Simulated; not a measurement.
# LiBe: one candidate structure, part 2 of 4

Where does LiBe go from the start given, tungsten carbide type (P-6m2, No. 187)?

DFT PBE, scalar-relativistic, plane waves, PAW. Earlier steps stand in the parts before.

### Step 5. Relaxing cell and atoms (candidate A)

input.yaml

```yaml
crystal:
  lattice:
    - [2.3968039118, 0.0, 0.0]
    - [-1.1984019559, 2.0756930755, 0.0]
    - [0.0, 0.0, 4.3599386856]
  atoms:
    - { symbol: Li, position: [0.0, 0.0, 0.0] }
    - { symbol: Be, position: [0.6666666667, 0.3333333333, 0.5] }
basis:
  ecutwfc: 420
kpoints:
  mp_grid: { grid: [24, 24, 14] }
hamiltonian:
  xc: pbe
scf:
  occupations: { method: gaussian, width: 0.1 }
output:
  forces: true
  stress: true
  eigenvalues: true
  write_density: true
  write_potential: true
  elf: true
  volumetric_format: npy
relax:
  adjacent_minimum: "off"
  f_tol: 0.01
  max_steps: 80
  cell: { stress_tol: 0.05 }
```

The run is started by

```
$ dft run input.yaml --threads 1 --pin off --max-ram 2560MiB --backend cpu --events-out ev --progress --plain --runs-dir out
```

Standard output (excerpt; [...] marks lines left out):

```text
Warning: RAYON_NUM_THREADS=1 ignored (pool sized by the plan → 1); use --threads N
[...]
Pseudopotentials: kind: paw
Pseudopotential: Li, paw, valence charge 3, recommended cutoff 420 eV (normal), Li.paw
Pseudopotential: Be, paw, valence charge 2, recommended cutoff 420 eV (normal), Be.paw
Functional definition: PBE
[...]
Crystal: 2 atoms, lattice volume = 21.691 Å³
[...]
--- Relaxed structure (3 steps of the walk, 3 accepted, 1 SCFs on fresh bases) ---
  F+E_penalty+E_count = -296.91951069 eV   max|allowed force component| = 1.966e-17 eV/Å   (the final SCF, on the basis selected at the relaxed cell)
  cell:  # Å, volume = 21.6252 Å³
    - [2.39411526462844, 3.5310703380258516e-33, 0.0]
    - [-1.19705763231422, 2.073364638756333, 0.0]
    - [0.0, 0.0, 4.3565223233717685]
  atoms:
    - { symbol: Li, position: [-2.775557561562891e-17, 9.897057027633458e-34, 0.0] }
    - { symbol: Be, position: [0.6666666666666665, 0.3333333333333333, 0.5] }
```

Run time: 35 s. Hardware: 1 thread of Arm Neoverse V1, shared host; peak memory 0.42 GiB.

The steps of the relaxation:

| step | E - E(step 1) (eV/cell) | largest force component (eV/Å) | pressure (GPa) | volume (Å³) |
| --- | --- | --- | --- | --- |
| 1 | 0.0000 | 0.0000 | -0.16 | 21.69 |
| 2 | 0.0000 | 0.0000 | -0.05 | 21.64 |
| 3 | 0.0000 | 0.0000 | 0.00 | 21.63 |
| 4 | 0.0000 | 0.0000 | 0.00 | 21.63 |

Step 1 is the start. Step 4 repeats the geometry before it on a plane-wave basis chosen anew for that cell, so its energy need not be comparable with the rows above.

|  | before | after | change |
| --- | --- | --- | --- |
| a (Å) | 2.397 | 2.394 | -0.1 % |
| b (Å) | 2.397 | 2.394 | -0.1 % |
| c (Å) | 4.360 | 4.357 | -0.1 % |
| volume (Å³/atom) | 10.85 | 10.81 | -0.3 % |
| shortest distance (Å) | 2.397 | 2.394 | -0.1 % |
| space group (0.01 Å) | P-6m2 | P-6m2 | same |

Forces and stress were held to the start's 12 operations: a distortion of lower symmetry was not tested.

Density in a lattice plane of the grid's cell (edges 2.39 and 4.36 Å, at 0.000 of the third edge), which holds Li.

Ten even steps from '0' (0.08 e/Å³) to '9' (9.50 e/Å³):
```
65200000000025
21000000000001
00000000000000
00000000000000
00000000000000
00000000000000
00000000000000
00000000000000
00000000000000
00000000000000
00000000000000
00000000000000
00000000000000
00000000000000
00000000000000
00000000000000
00000000000000
21000000000001
65200000000025
97310000000137
```
Columns run along the first of these edges and rows up along the second, over one cell in 14 and 20 even steps from the bottom left corner. Atoms in the plane (fractional): Li at (1.00, 0.00).

ELF in the same plane.

Values, 12 rows by 6 columns:
```
0.79 0.25 0.06 0.34 0.06 0.25
0.06 0.07 0.33 0.55 0.33 0.07
0.36 0.44 0.59 0.64 0.59 0.44
0.62 0.63 0.62 0.61 0.62 0.63
0.67 0.66 0.58 0.49 0.58 0.66
0.68 0.66 0.53 0.39 0.53 0.66
0.67 0.66 0.58 0.49 0.58 0.66
0.62 0.63 0.62 0.61 0.62 0.63
0.36 0.44 0.59 0.64 0.59 0.44
0.06 0.07 0.33 0.55 0.33 0.07
0.79 0.25 0.06 0.34 0.06 0.25
0.93 0.77 0.02 0.22 0.02 0.77
```
Columns run along the first of these edges and rows up along the second, over one cell in 6 and 12 even steps from the bottom left corner. Atoms in the plane (fractional): Li at (1.00, 0.00).

Both are smooth fields of the valence electrons: close to the nuclei they are not physical.

Outside the cores ELF peaks at 0.71 between the atoms, 1.4 Å from Be; 0.70 on the Be–Be line, 1.2 Å from Be; 0.63 beside Be, off the lines to its neighbours, 1.2 Å from Be.

### Step 6. Changing settings: mp_grid.shift [0.5, 0.5, 0.5], eigensolver.kind davidson

input.yaml

```yaml
crystal:
  lattice:
    - [2.3941152646, 0.0, 0.0]
    - [-1.1970576323, 2.0733646388, 0.0]
    - [0.0, 0.0, 4.3565223234]
  atoms:
    - { symbol: Li, position: [0.0, 0.0, 0.0] }
    - { symbol: Be, position: [0.6666666667, 0.3333333333, 0.5] }
basis:
  ecutwfc: 420
kpoints:
  mp_grid: { grid: [24, 24, 14], shift: [0.5, 0.5, 0.5] }
hamiltonian:
  xc: pbe
scf:
  occupations: { method: gaussian, width: 0.1 }
  eigensolver: { kind: davidson }
output:
  forces: true
  eigenvalues: true
  stress: true
```

The run is started by

```
$ dft run input.yaml --threads 1 --pin off --max-ram 2560MiB --backend cpu --events-out ev --progress --plain --runs-dir out
```

Standard output (excerpt; [...] marks lines left out):

```text
Warning: crystal.symmetry: narrowed to the stabiliser of the k-point mesh — unitary ops 12 → 4; excluded 8 operations that carry a point of the 24×24×14 mesh (shift [0.5, 0.5, 0.5]) off the mesh (the run samples exactly the mesh kpoints.mp_grid names, as under crystal.symmetry.detect: [...]
Warning: RAYON_NUM_THREADS=1 ignored (pool sized by the plan → 1); use --threads N
[...]
Pseudopotentials: kind: paw
Pseudopotential: Li, paw, valence charge 3, recommended cutoff 420 eV (normal), Li.paw
Pseudopotential: Be, paw, valence charge 2, recommended cutoff 420 eV (normal), Be.paw
[...]
SCF converged after 6 iterations
Free energy (F): -296.919748 eV
[...]
E sigma→0 (E₀):  -296.918176 eV
Entropy (-TS):   -0.003143 eV (-1.572 meV/atom)
Fermi energy:    4.448048 eV
[...]
--- Forces (eV/Å), atoms counted from 1 ---
  atom   1  Li    -0.00140765     0.00081271     0.00000000
  atom   2  Be     0.00140767    -0.00081272     0.00000000
[...]
--- Stress (GPa, compression-positive) ---
       -0.011212      -0.008106       0.000000
       -0.008106      -0.020572       0.000000
        0.000000       0.000000       0.046263
  P = ⅓ Tr σ = 0.0048 GPa (0.048 kbar)
--- Band table (eV; the first three rows and the last of 1092) ---
  k-point 0: bands = ["-41.6260", "-2.9838", "1.7340", "6.8605", "20.2194", "20.2929", "20.4422"]
[...]
```

It took 20 s on 1 thread of Arm Neoverse V1, shared host; peak memory 0.38 GiB.

```tsv
run	ending	energy change	pressure (GPa)	gap (eV)	force (eV/Å)	cycles	time
step 5	converged	0	0.0	0.00	0.00	-	35 s
variant	converged	-0.1 meV/atom	0.0	0.00	0.00	6	20 s
```

Changing the k-point mesh and solver leaves the energy as it was (-0.1 meV/atom).

### Step 7. Reference for the rattle test (candidate A)

input.yaml

```yaml
crystal:
  lattice:
    - [1.1970576323, -2.0733646388, 0.0]
    - [-3.5911728969, -2.0733646388, 0.0]
    - [0.0, 0.0, -8.7130446467]
  atoms:
    - { symbol: Li, position: [0.5, 0.5, 0.0] }
    - { symbol: Li, position: [0.5, 0.5, 0.5] }
    - { symbol: Li, position: [1.0, 0.0, 0.0] }
    - { symbol: Li, position: [1.0, 0.0, 0.5] }
    - { symbol: Be, position: [1.0, 0.6666666667, 0.75] }
    - { symbol: Be, position: [1.0, 0.6666666667, 0.25] }
    - { symbol: Be, position: [0.5, 0.1666666667, 0.75] }
    - { symbol: Be, position: [0.5, 0.1666666667, 0.25] }
basis:
  ecutwfc: 420
kpoints:
  mp_grid: { grid: [10, 6, 4] }
hamiltonian:
  xc: pbe
scf:
  occupations: { method: gaussian, width: 0.1 }
output:
  forces: true
  stress: true
  eigenvalues: true
```

The run is started by

```
$ dft run input.yaml --threads 1 --pin off --max-ram 2560MiB --backend cpu --events-out ev --progress --plain --runs-dir out
```

Standard output (excerpt; [...] marks lines left out):

```text
[...]
SCF converged after 6 iterations
Free energy (F): -1187.685978 eV
[...]
E sigma→0 (E₀):  -1187.680975 eV
Entropy (-TS):   -0.010006 eV (-1.251 meV/atom)
Fermi energy:    4.421995 eV
[...]
--- Forces (eV/Å), atoms counted from 1 ---
  atom   1  Li     0.00284132     0.00164044     0.00000000
  atom   2  Li     0.00284132     0.00164044     0.00000000
  atom   3  Li     0.00284132     0.00164044    -0.00000000
[...]
--- Stress (GPa, compression-positive) ---
       -0.451744      -0.450780       0.000000
       -0.450780       0.068772       0.000000
       -0.000000      -0.000000       0.401952
  P = ⅓ Tr σ = 0.0063 GPa (0.063 kbar)
--- Band table (eV; the first three rows and the last of 72) ---
  k-point 0: bands = ["-41.6345", "-41.6344", "-41.4788", "-41.4788", "-3.0182", "-2.7124", "0.3060", "1.7139", "2.3884", "2.6658", "4.3390", "4.6215", "6.4923", "6.8088", "8.9800", "9.9045", "10.7734", "11.6063"]
[...]
```

Run time: 8.1 s. Hardware: 1 thread of Arm Neoverse V1, shared host; peak memory 0.35 GiB.

The cell is 4 times the relaxed one, so that distortions of longer period can show.

(Continued in part 3 of 4.)
